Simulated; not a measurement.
# TiSiH2 (quintet): trial inputs and their diagnosis at distance Ti1–Si2 = 2.251 Å

2 inputs are run for TiSiH2 (quintet) as typed; the log has to tell whether the result can be used and what must change.

Method: the settings change from run to run; program: unnamed code, Gaussian basis.

### 1 The system

The geometry derives from a PBE0/def2-TZVP stationary point (not a proven minimum). One bond is set to the value named and the two fragments are kept rigid. Outer-core shells of the metal stay frozen.

4 atoms, charge 0, spin multiplicity 5.

Atoms are counted from 1 here; the program's logs count them from 0.

Bond lengths: Ti1–Si2 2.251 Å, Ti1–H3 1.742 Å, Ti1–H4 1.742 Å. Angles: Si2–Ti1–H3 118.7°, Si2–Ti1–H4 118.7°, H3–Ti1–H4 122.5°.

As a file:

```xyz
4

Ti    0.0000    0.0000    0.7892
Si    0.0000    0.0000   -1.4618
H     0.0000    1.5279    1.6267
H     0.0000   -1.5279    1.6267
```

### 2 Attempt 1

in.yaml reads:

```yaml
crystal:
  periodic: [false, false, false]
  atoms:
    - {symbol: Ti, position_ang: [0.000000, 0.000000, 0.789194]}
    - {symbol: Si, position_ang: [0.000000, 0.000000, -1.461806]}
    - {symbol: H, position_ang: [0.000000, 1.527869, 1.626677]}
    - {symbol: H, position_ang: [0.000000, -1.527869, 1.626677]}
basis:
  gaussian: {orbitals: def2-SVP}
magnetization: {spin_polarized: false, initial_magnetization: 4}
correlation: {method: fic_mrcisd_q, electrons: outside_noble_gas, active_space: {window: {electrons: 6, orbitals: 6}, places: [1, 2]}}
scf: {lower_state_search: light}
```

Launch:

```sh
$ dft run in.yaml --threads 1 --pin off --events-out ev --progress --plain --max-ram 2393MiB
```

Standard output:

```text
Error: invalid value for `correlation.active_space`: name one of window, places and ras
```

Wall time 0.03 s (1 thread of Intel Xeon 6975P-C, shared host).

**Diagnosis.** The run was refused. The active space is defined twice. Fix: keep one definition.

### 3 Attempt 2

in.yaml reads:

```yaml
crystal:
  periodic: [false, false, false]
  atoms:
    - {symbol: Ti, position_ang: [0.000000, 0.000000, 0.789194]}
    - {symbol: Si, position_ang: [0.000000, 0.000000, -1.461806]}
    - {symbol: H, position_ang: [0.000000, 1.527869, 1.626677]}
    - {symbol: H, position_ang: [0.000000, -1.527869, 1.626677]}
basis:
  gaussian: {orbitals: def2-mTZVP}
magnetization: {spin_polarized: false, initial_magnetization: 4}
correlation: {method: mp2, frozen_orbitals: {Ti: 20}}
output: {forces: true}
```

Launched as before.

Standard output:

```text
Functional definition: HF
  name "HF"
  cite "Fock, Z. Phys. 61, 126 (1930) doi:10.1007/BF01340294"
  parent pbe
  exchange = exact_x
  correlation = 0
Error: "frozen_orbitals" has no count for Si
```

It took 0.03 s on 1 thread of Intel Xeon 6975P-C, shared host.

What is wrong: The run was refused. The frozen-orbital counts are incomplete or too large. Cure: leave frozen_orbitals out, or give each element a count that its core has.

### 4 Summary

```csv
attempt,level,ended,cause,time
1,"MRCISD+Q(6,6)/def2-SVP",refused,the active space is defined twice,0.03 s
2,MP2 on ROHF/def2-mTZVP,refused,the frozen-orbital counts are incomplete or too large,0.03 s
```

2 refused.
